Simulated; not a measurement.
# The series with 83 electrons, Bi to Md¹⁸⁺

One table from this session's results is given with a row withheld; the runs are named, their logs left out.

The numbers are computed with a radial shooting solver on a logarithmic mesh, Libxc functionals (scalar-relativistic Kohn-Sham, PBEsol, spin-polarised, spherical densities, point nucleus; open shells are filled with parallel spins first), except any that are marked as measured or tabulated.

## The system

| Quantity | Value |
| --- | --- |
| electrons | 83 |
| ions | Bi, Rn³⁺, Ac⁶⁺, U⁹⁺, Am¹²⁺, Cf¹⁵⁺, Md¹⁸⁺ |
| configuration | NIST ground configuration of each |

The first run:

The run's settings:

```text
Z 83
configuration [Hg] 6p3
relativity scalar-relativistic
functional pbe_sol,pbe_sol
spin polarised
nucleus point
c 137.035999084
```

Steps of the session up to this table: Bi, [Hg] 6p3; Rn³⁺, [Hg] 6p3; Ac⁶⁺, [Hg] 6p3; U⁹⁺, [Hg] 6p3; Am¹²⁺, [Hg] 5f1 6p2; Cf¹⁵⁺, [Hg] 5f3; Md¹⁸⁺, [Hg] 5f3.

One table of the session follows, with a row left open; its other results are not shown here.

| ion | E (hartree) | ε(5p down) (eV) | ε(5d up) (eV) | ε(5d down) (eV) | ε(6s up) (eV) |
| --- | --- | --- | --- | --- | --- |
| Bi | -21525.1206 | -95.517 | -26.954 | -26.648 | -15.016 |
| Rn³⁺ | -23548.3381 | -158.83 | -77.490 | -76.983 | -51.966 |
| Ac⁶⁺ | -25689.8121 | -238.25 | -143.25 | -142.59 | -100.98 |
| U⁹⁺ | -27953.9402 | -331.25 | -221.75 | -220.97 | -160.33 |
| Am¹²⁺ | -30346.0591 | -431.51 | -307.67 | -306.21 | -226.77 |
| Cf¹⁵⁺ | ? | ? | ? | ? | ? |
| Md¹⁸⁺ | -35543.9339 | -663.60 | -508.77 | -505.72 | -385.61 |

Estimate the missing values for Cf¹⁵⁺.

The run gave: E (hartree): -32873.9600; ε(5p down) (eV): -536.07; ε(5d up) (eV): -398.23; ε(5d down) (eV): -395.47; ε(6s up) (eV): -298.39. In the column «E (hartree)» it lies between Md¹⁸⁺ (-35543.9339) and Am¹²⁺ (-30346.0591).

From Bi to Md¹⁸⁺ the 6s down level deepens by a factor 28.5 and shrinks by a factor 2.09. The order of these tabulated levels, which need not hold every outer shell, does not change along the series.

Timing: 7 timed runs behind this took 0.34 to 0.43 s of wall time each (median 0.37 s), on one thread (processor not recorded).
